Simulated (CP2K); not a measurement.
# InAg (Pm-3m) in CP2K: further runs

Runs on InAg. Level: PBEsol. Tasks: single point, equation of state.

Everything below comes from runs of CP2K 2026.2. Logs are shortened: lines on timing, memory, paths and dates and some standing lists are left out, and cuts for length are marked.

**1. The crystal as given**

Symmetry: Pm-3m, No. 221, cubic system. Conventional cell: a = 3.465 Å, b = 3.465 Å, c = 3.465 Å, α = 90.00°, β = 90.00°, γ = 90.00°. Around In (site symmetry m-3m) lie 8 Ag at 3.00 Å. Ag (site symmetry m-3m) has 8 In at 3.00 Å as nearest neighbours.

The cell comes from a database or a generator and needn't be the stable form of this composition.

**2. Single point, PBEsol, 20.80 Å³/atom**

inag_eos.inp reads:

```
&GLOBAL
  PROJECT inag_eos
  RUN_TYPE ENERGY_FORCE
  PRINT_LEVEL LOW
&END GLOBAL
&FORCE_EVAL
  METHOD QS
  STRESS_TENSOR ANALYTICAL
  &DFT
    BASIS_SET_FILE_NAME BASIS_MOLOPT_UZH
    POTENTIAL_FILE_NAME POTENTIAL_UZH
    &MGRID
      CUTOFF 450
      REL_CUTOFF 60
      NGRIDS 4
    &END MGRID
    &QS
      METHOD GPW
      EPS_DEFAULT 1.0E-10
    &END QS
    &KPOINTS
      SCHEME MONKHORST-PACK 8 8 8
      GAMMA_CENTERED T
      SYMMETRY T
      SYMMETRY_BACKEND SPGLIB
    &END KPOINTS
    &SCF
      SCF_GUESS ATOMIC
      EPS_SCF 1.0E-6
      MAX_SCF 100
      ADDED_MOS 13
      CHOLESKY OFF
      EPS_EIGVAL 1.0E-7
      &DIAGONALIZATION ON
        ALGORITHM STANDARD
      &END DIAGONALIZATION
      &MIXING ON
        METHOD BROYDEN_MIXING
        ALPHA 0.4
        BETA 1.5
        NBUFFER 8
      &END MIXING
      &SMEAR ON
        METHOD FERMI_DIRAC
        ELECTRONIC_TEMPERATURE [K] 116.045
      &END SMEAR
    &END SCF
    &XC
      &XC_FUNCTIONAL
        &GGA_X_PBE_SOL
        &END GGA_X_PBE_SOL
        &GGA_C_PBE_SOL
        &END GGA_C_PBE_SOL
      &END XC_FUNCTIONAL
    &END XC
    &PRINT
      &KPOINTS ON
      &END KPOINTS
      &MULLIKEN ON
      &END MULLIKEN
      &MO ON
        ENERGIES T
        OCCUPATION_NUMBERS T
        &EACH
          QS_SCF 0
        &END EACH
        ADD_LAST NUMERIC
      &END MO
    &END PRINT
  &END DFT
  &SUBSYS
    &CELL
      A 3.4647886600 0.0000000000 0.0000000000
      B 0.0000000000 3.4647886600 0.0000000000
      C 0.0000000000 0.0000000000 3.4647886600
      PERIODIC XYZ
    &END CELL
    &COORD
      SCALED
      In  0.5000000000 0.5000000000 0.5000000000
      Ag  0.0000000000 0.0000000000 0.0000000000
    &END COORD
    &KIND In
      BASIS_SET TZVP-MOLOPT-PBE-GTH-q13
      POTENTIAL GTH-PBE-q13
    &END KIND
    &KIND Ag
      BASIS_SET TZVP-MOLOPT-PBE-GTH-q11
      POTENTIAL GTH-PBE-q11
    &END KIND
    &PRINT
      &ATOMIC_COORDINATES ON
      &END ATOMIC_COORDINATES
      &CELL ON
      &END CELL
    &END PRINT
  &END SUBSYS
  &PRINT
    &FORCES ON
    &END FORCES
    &STRESS_TENSOR ON
    &END STRESS_TENSOR
  &END PRINT
&END FORCE_EVAL
```

Potentials or basis: POTENTIAL_UZH In GTH-PBE-q13, Ag GTH-PBE-q11; TZVP-MOLOPT-PBE-GTH basis.

Run with:

```console
> OMP_NUM_THREADS=1 cp2k.psmp -i inag_eos.inp -o inag_eos.out
```

inag_eos.out:

```text

 CP2K| version string:                                       CP2K version 2026.2
 CP2K| Input file name                                              inag_eos.inp

 GLOBAL| Force Environment number                                              1
 GLOBAL| Basis set file name                                    BASIS_MOLOPT_UZH
 GLOBAL| Potential file name                                       POTENTIAL_UZH
 GLOBAL| MM Potential file name                                     MM_POTENTIAL
 GLOBAL| Coordinate file name                                      __STD_INPUT__
 GLOBAL| Method name                                                        CP2K
 GLOBAL| Project name                                                   inag_eos
 GLOBAL| Run type                                                   ENERGY_FORCE
 GLOBAL| FFT library                                                       FFTW3
 GLOBAL| Diagonalization library                                       ScaLAPACK
 GLOBAL| Cholesky decomposition library                                ScaLAPACK
 GLOBAL| DGEMM library                                                      BLAS
 GLOBAL| Direct generalized diagonalization requested                          F
 GLOBAL| Matrix multiplication library                                 ScaLAPACK
 GLOBAL| Global print level                                                  LOW
 GLOBAL| Total number of message passing processes                             1
 GLOBAL| Number of threads for this process                                    1
 GLOBAL| CPU model name                                 Intel(R) Xeon(R) 6975P-C

 CELL| Volume [angstrom^3]:                                            41.593958
 CELL| Vector a [angstrom]:       3.465     0.000     0.000   |a| =     3.464789
 CELL| Vector b [angstrom]:       0.000     3.465     0.000   |b| =     3.464789
 CELL| Vector c [angstrom]:       0.000     0.000     3.465   |c| =     3.464789
 CELL| Angle (b,c), alpha [degree]:                                    90.000000
 CELL| Angle (a,c), beta  [degree]:                                    90.000000
 CELL| Angle (a,b), gamma [degree]:                                    90.000000
 CELL| Numerically orthorhombic:                                             YES
 CELL| Periodicity                                                           XYZ

 CELL_REF| Volume [angstrom^3]:                                        41.593958
 CELL_REF| Vector a [angstrom     3.465     0.000     0.000   |a| =     3.464789
 CELL_REF| Vector b [angstrom     0.000     3.465     0.000   |b| =     3.464789
 CELL_REF| Vector c [angstrom     0.000     0.000     3.465   |c| =     3.464789
 CELL_REF| Angle (b,c), alpha [degree]:                                90.000000
 CELL_REF| Angle (a,c), beta  [degree]:                                90.000000
 CELL_REF| Angle (a,b), gamma [degree]:                                90.000000
 CELL_REF| Numerically orthorhombic:                                         YES
 CELL_REF| Periodicity                                                       XYZ

[... 8 lines left out ...]
 TOTAL NUMBERS AND MAXIMUM NUMBERS

  Total number of            - Atomic kinds:                                   2
                             - Atoms:                                          2
                             - Shell sets:                                     2
                             - Shells:                                        20
                             - Primitive Cartesian functions:                 11
                             - Cartesian basis functions:                     80
                             - Spherical basis functions:                     68

  Maximum angular momentum of- Orbital basis functions:                        3
                             - Local part of the GTH pseudopotential:          0
                             - Non-local part of the GTH pseudopotential:      4

 MODULE QUICKSTEP: ATOMIC COORDINATES IN ANGSTROM

   Atom Kind Element         X             Y             Z       Z(eff)     Mass
      1    1 In   49      1.732394      1.732394      1.732394  13.0000 114.8180
      2    2 Ag   47      0.000000      0.000000      0.000000  11.0000 107.8682

 SCF PARAMETERS         Density guess:                                    ATOMIC
                        --------------------------------------------------------
                        max_scf:                                             100
                        max_scf_history:                                       0
                        max_diis:                                              4
[... 5 lines left out ...]
                        --------------------------------------------------------
                        level_shift [a.u.]:                             0.000000
                        added MOs                                        13    0
[... 32 lines left out ...]
 BRILLOUIN|    35           0.00195        0.50000        0.50000        0.50000
 *******************************************************************************

 Extrapolation method: initial_guess

 Number of electrons:                                                         24
 Number of occupied orbitals:                                                 12
 Number of molecular orbitals:                                                25

 Number of orbital functions:                                                 68
 Number of independent orbital functions:                                     68

 SCF WAVEFUNCTION OPTIMIZATION

  Step     Update method      Time    Convergence         Total energy    Change
  ------------------------------------------------------------------------------
     1 NoMix/Diag. 0.40E+00    4.9     0.31380537       -93.3800269698 -9.34E+01
     2 Broy./Diag. 0.40E+00    4.1     0.08912437       -94.6216381879 -1.24E+00
     3 Broy./Diag. 0.40E+00    4.1     0.06272275       -93.8123162064  8.09E-01
     4 Broy./Diag. 0.40E+00    3.7     0.01267882       -93.3380331041  4.74E-01
     5 Broy./Diag. 0.40E+00    4.0     0.00885466       -93.2305551894  1.07E-01
     6 Broy./Diag. 0.40E+00    3.8     0.00119823       -93.2852681395 -5.47E-02
     7 Broy./Diag. 0.40E+00    3.9     0.00091939       -93.2910593588 -5.79E-03
     8 Broy./Diag. 0.40E+00    3.7     0.00046697       -93.2855368790  5.52E-03
     9 Broy./Diag. 0.40E+00    3.6     0.00009132       -93.2864032054 -8.66E-04
    10 Broy./Diag. 0.40E+00    3.7     0.00002409       -93.2868730207 -4.70E-04
    11 Broy./Diag. 0.40E+00    3.6     0.00000805       -93.2869902889 -1.17E-04
    12 Broy./Diag. 0.40E+00    3.6     0.00000416       -93.2870313122 -4.10E-05
    13 Broy./Diag. 0.40E+00    3.7     0.00000047       -93.2870342728 -2.96E-06

  *** SCF run converged in    13 steps ***

  Electronic density on regular grids:        -23.9999999999        0.0000000001
  Core density on regular grids:               23.9999999971       -0.0000000029
  Total charge density on r-space grids:       -0.0000000027
  Total charge density g-space grids:          -0.0000000027

  Overlap energy of the core charge distribution:               0.00000000007378
  Self energy of the core charge distribution:               -149.57247721657512
  Core Hamiltonian energy:                                     48.15520445109381
  Hartree energy:                                              21.21749596842844
  Exchange-correlation energy:                                -13.08725252903013
  Electronic entropic energy:                                  -0.00000494674201
  Fermi energy:                                                 0.28506555293881

  Total energy:                                               -93.28703427275117
  Total energy (extrapolated to T->0):                        -93.28703179938017

 MO| EIGENVALUES AND OCCUPATION NUMBERS FOR K POINT 1
 MO|
 MO|  Index      Eigenvalue [a.u.]        Eigenvalue [eV]             Occupation
 MO|      1              -0.252549              -6.872209               2.000000
 MO|      2              -0.252007              -6.857467               2.000000
 MO|      3              -0.252007              -6.857467               2.000000
 MO|      4              -0.243451              -6.624652               2.000000
 MO|      5              -0.243451              -6.624652               2.000000
 MO|      6               0.059105               1.608318               2.000000
[... 431 lines left out ...]
 MO|     24               1.096987              29.850538               0.000000
 MO|     25               1.135026              30.885640               0.000000
 MO| Sum:                                                              24.000002
 MO| E(Fermi):            0.285066 a.u.          7.757028 eV
 MO| Band gap:            0.111472 a.u.          3.033315 eV

 [... the levels of further k-points ...]

 !-----------------------------------------------------------------------------!
                     Mulliken Population Analysis

 #  Atom  Element  Kind  Atomic population                           Net charge
       1     In       1         13.202145                             -0.202145
       2     Ag       2         10.797855                              0.202145
 # Total charge                             24.000000                  0.000000

 !-----------------------------------------------------------------------------!

 ENERGY| Total FORCE_EVAL ( QS ) energy [hartree]            -93.287034478522557

 FORCES| Atomic forces [hartree/bohr]
 FORCES|   Atom     x               y               z               |f|
 FORCES|      1 -2.62233573E-12 -2.61150390E-12 -2.58432656E-12   4.51390529E-12
 FORCES|      2  1.28118497E-11  1.28027931E-11  1.27769893E-11   2.21654339E-11
 FORCES| Sum     1.01895140E-11  1.01912892E-11  1.01926627E-11
 FORCES| Total atomic force                                       1.76515989E-11

 STRESS| Analytical stress tensor [bar]
 STRESS|                        x                   y                   z
 STRESS|      x       -2.25764627164E+04   2.11203390407E-05  -1.28545070445E-04
 STRESS|      y        2.11203390407E-05  -2.25764760445E+04   1.69141962951E-04
 STRESS|      z       -1.28545070445E-04   1.69141962951E-04  -2.25759877837E+04
 STRESS| 1/3 Trace                                            -2.25763088482E+04
 STRESS| Determinant                                          -1.15069125610E+13

 STRESS| Eigenvectors and eigenvalues of the analytical stress tensor [bar]
 STRESS|                        1                   2                   3
 STRESS| Eigenvalues  -2.25764760446E+04  -2.25764627164E+04  -2.25759877836E+04
 STRESS|      x          -0.001584547913      0.999998707979     -0.000270644083
 STRESS|      y           0.999998684456      0.001584641629      0.000346405424
 STRESS|      z          -0.000346833850      0.000270094831      0.999999903378
```

Wall time 63 s (1 thread of Intel Xeon 6975P-C (Granite Rapids), shared host); peak memory 0.44 GiB.

What came out:

```
Free energy            : -2538.4693 eV
Pressure               : -2.3 GPa
Band gap on the k mesh : none (metal or under the smearing width)
Mulliken charges       : In -0.20; Ag +0.20 e
```

Caveat: Mulliken charges move with the basis; the potentials were made for another functional, which shifts forces and pressure; the basis of atomic orbitals isn't converged, which shifts pressures, moduli and gaps.

**3. Single point, PBEsol, 20.38 Å³/atom (volume scaled by 0.98)**

inag_eos.inp, as its differences from that of step 2:

```diff
@@ -11,2 +11,3 @@
     POTENTIAL_FILE_NAME POTENTIAL_UZH
+    WFN_RESTART_FILE_NAME previous-RESTART.kp
     &MGRID
@@ -27,3 +28,3 @@
     &SCF
-      SCF_GUESS ATOMIC
+      SCF_GUESS RESTART
       EPS_SCF 1.0E-6
@@ -72,5 +73,5 @@
     &CELL
-      A 3.4647886600 0.0000000000 0.0000000000
-      B 0.0000000000 3.4647886600 0.0000000000
-      C 0.0000000000 0.0000000000 3.4647886600
+      A 3.4415343442 0.0000000000 0.0000000000
+      B 0.0000000000 3.4415343442 0.0000000000
+      C 0.0000000000 0.0000000000 3.4415343442
       PERIODIC XYZ
```

Potentials or basis: POTENTIAL_UZH In GTH-PBE-q13, Ag GTH-PBE-q11; TZVP-MOLOPT-PBE-GTH basis.

Run with:

```console
> OMP_NUM_THREADS=1 cp2k.psmp -i inag_eos.inp -o inag_eos.out
```

Wall time 58 s (1 thread of Intel Xeon 6975P-C (Granite Rapids), shared host); peak memory 0.44 GiB.

The run converged. Its results:

| Item | Value |
| --- | --- |
| Free energy | -2538.4775 eV |
| Pressure | -0.9 GPa |
| Band gap on the k mesh | none (metal or under the smearing width) |
| Mulliken charges | In -0.18; Ag +0.18 e |

Caveat: Mulliken charges move with the basis; the potentials were made for another functional, which shifts forces and pressure; the basis of atomic orbitals isn't converged, which shifts pressures, moduli and gaps.

**4. Single point, PBEsol, 21.21 Å³/atom (volume scaled by 1.02)**

inag_eos.inp, as its differences from that of step 3:

```diff
@@ -73,5 +73,5 @@
     &CELL
-      A 3.4415343442 0.0000000000 0.0000000000
-      B 0.0000000000 3.4415343442 0.0000000000
-      C 0.0000000000 0.0000000000 3.4415343442
+      A 3.4877349490 0.0000000000 0.0000000000
+      B 0.0000000000 3.4877349490 0.0000000000
+      C 0.0000000000 0.0000000000 3.4877349490
       PERIODIC XYZ
```

Run with:

```console
> OMP_NUM_THREADS=1 cp2k.psmp -i inag_eos.inp -o inag_eos.out
```

Run time: 47 s. Hardware: 1 thread of Intel Xeon 6975P-C (Granite Rapids), shared host; peak memory 0.43 GiB.

The run converged. Its results:

| Quantity | Value |
| --- | --- |
| Free energy | -2538.4544 eV |
| Pressure | -3.5 GPa |
| Band gap on the k mesh | none (metal or under the smearing width) |
| Mulliken charges | In -0.22; Ag +0.22 e |

Caveat: Mulliken charges move with the basis; the potentials were made for another functional, which shifts forces and pressure; the basis of atomic orbitals isn't converged, which shifts pressures, moduli and gaps.

**5. Single point, PBEsol, 19.97 Å³/atom (volume scaled by 0.96)**

inag_eos.inp, as its differences from that of step 4:

```diff
@@ -73,5 +73,5 @@
     &CELL
-      A 3.4877349490 0.0000000000 0.0000000000
-      B 0.0000000000 3.4877349490 0.0000000000
-      C 0.0000000000 0.0000000000 3.4877349490
+      A 3.4179614513 0.0000000000 0.0000000000
+      B 0.0000000000 3.4179614513 0.0000000000
+      C 0.0000000000 0.0000000000 3.4179614513
       PERIODIC XYZ
```

Run with:

```console
> OMP_NUM_THREADS=1 cp2k.psmp -i inag_eos.inp -o inag_eos.out
```

Wall time 51 s (1 thread of Intel Xeon 6975P-C (Granite Rapids), shared host); peak memory 0.45 GiB.

Results (log left out):

| Quantity | Value |
| --- | --- |
| Free energy | -2538.4783 eV |
| Pressure | 0.7 GPa |
| Band gap on the k mesh | none (metal or under the smearing width) |
| Mulliken charges | In -0.17; Ag +0.17 e |

Caveat: Mulliken charges move with the basis; the potentials were made for another functional, which shifts forces and pressure; the basis of atomic orbitals isn't converged, which shifts pressures, moduli and gaps.

**6. Single point, PBEsol, 21.63 Å³/atom (volume scaled by 1.04)**

inag_eos.inp, as its differences from that of step 5:

```diff
@@ -73,5 +73,5 @@
     &CELL
-      A 3.4179614513 0.0000000000 0.0000000000
-      B 0.0000000000 3.4179614513 0.0000000000
-      C 0.0000000000 0.0000000000 3.4179614513
+      A 3.5103832131 0.0000000000 0.0000000000
+      B 0.0000000000 3.5103832131 0.0000000000
+      C 0.0000000000 0.0000000000 3.5103832131
       PERIODIC XYZ
```

Potentials or basis: POTENTIAL_UZH In GTH-PBE-q13, Ag GTH-PBE-q11; TZVP-MOLOPT-PBE-GTH basis.

Run with:

```console
> OMP_NUM_THREADS=1 cp2k.psmp -i inag_eos.inp -o inag_eos.out
```

It took 46 s on 1 thread of Intel Xeon 6975P-C (Granite Rapids), shared host; peak memory 0.43 GiB.

It converged, with:

| Property | Result |
| --- | --- |
| Free energy | -2538.4337 eV |
| Pressure | -4.5 GPa |
| Band gap on the k mesh | none (metal or under the smearing width) |
| Mulliken charges | In -0.23; Ag +0.23 e |

Caveat: Mulliken charges move with the basis; the potentials were made for another functional, which shifts forces and pressure; the basis of atomic orbitals isn't converged, which shifts pressures, moduli and gaps.

**7. Single point, PBEsol, 19.55 Å³/atom (volume scaled by 0.94)**

inag_eos.inp, as its differences from that of step 6:

```diff
@@ -73,5 +73,5 @@
     &CELL
-      A 3.5103832131 0.0000000000 0.0000000000
-      B 0.0000000000 3.5103832131 0.0000000000
-      C 0.0000000000 0.0000000000 3.5103832131
+      A 3.3940588410 0.0000000000 0.0000000000
+      B 0.0000000000 3.3940588410 0.0000000000
+      C 0.0000000000 0.0000000000 3.3940588410
       PERIODIC XYZ
```

Run with:

```console
> OMP_NUM_THREADS=1 cp2k.psmp -i inag_eos.inp -o inag_eos.out
```

Wall time 81 s (1 thread of Intel Xeon 6975P-C (Granite Rapids), shared host); peak memory 0.45 GiB.

Results (log left out):

* Free energy: -2538.4703 eV
* Pressure: 2.5 GPa
* Band gap on the k mesh: none (metal or under the smearing width)
* Mulliken charges: In -0.15; Ag +0.15 e

Caveat: Mulliken charges move with the basis; the potentials were made for another functional, which shifts forces and pressure; the basis of atomic orbitals isn't converged, which shifts pressures, moduli and gaps.

**8. Single point, PBEsol, 22.04 Å³/atom (volume scaled by 1.06)**

inag_eos.inp, as its differences from that of step 7:

```diff
@@ -73,5 +73,5 @@
     &CELL
-      A 3.3940588410 0.0000000000 0.0000000000
-      B 0.0000000000 3.3940588410 0.0000000000
-      C 0.0000000000 0.0000000000 3.3940588410
+      A 3.5327429447 0.0000000000 0.0000000000
+      B 0.0000000000 3.5327429447 0.0000000000
+      C 0.0000000000 0.0000000000 3.5327429447
       PERIODIC XYZ
```

Run with:

```console
> OMP_NUM_THREADS=1 cp2k.psmp -i inag_eos.inp -o inag_eos.out
```

It took 69 s on 1 thread of Intel Xeon 6975P-C (Granite Rapids), shared host; peak memory 0.43 GiB.

Results (log left out):

| Item | Value |
| --- | --- |
| Free energy | -2538.4089 eV |
| Pressure | -5.1 GPa |
| Band gap on the k mesh | none (metal or under the smearing width) |
| Mulliken charges | In -0.25; Ag +0.25 e |

Caveat: Mulliken charges move with the basis; the potentials were made for another functional, which shifts forces and pressure; the basis of atomic orbitals isn't converged, which shifts pressures, moduli and gaps.

**9. Equation of state, PBEsol**

Potentials or basis: POTENTIAL_UZH In GTH-PBE-q13, Ag GTH-PBE-q11; TZVP-MOLOPT-PBE-GTH basis.

This step only gathers the single runs of the series.

Results:

```yaml
Equilibrium_volume: 20.13 Å³/atom
Bulk_modulus: 78 GPa
Pressure_derivative_of_the_bulk_modulus: "6.5 (rough: it moves with the points fitted)"
```

Energy against volume, from the lowest point:
| volume (Å³/atom) | energy (meV/atom) |
| --- | --- |
| 19.549 | 4.00 |
| 19.965 | 0.00 |
| 20.381 | 0.37 |
| 20.797 | 4.48 |
| 21.213 | 11.94 |
| 21.629 | 22.28 |
| 22.045 | 34.68 |

Caveat: the potentials were made for another functional, which shifts forces and pressure; the basis of atomic orbitals isn't converged, which shifts pressures, moduli and gaps.
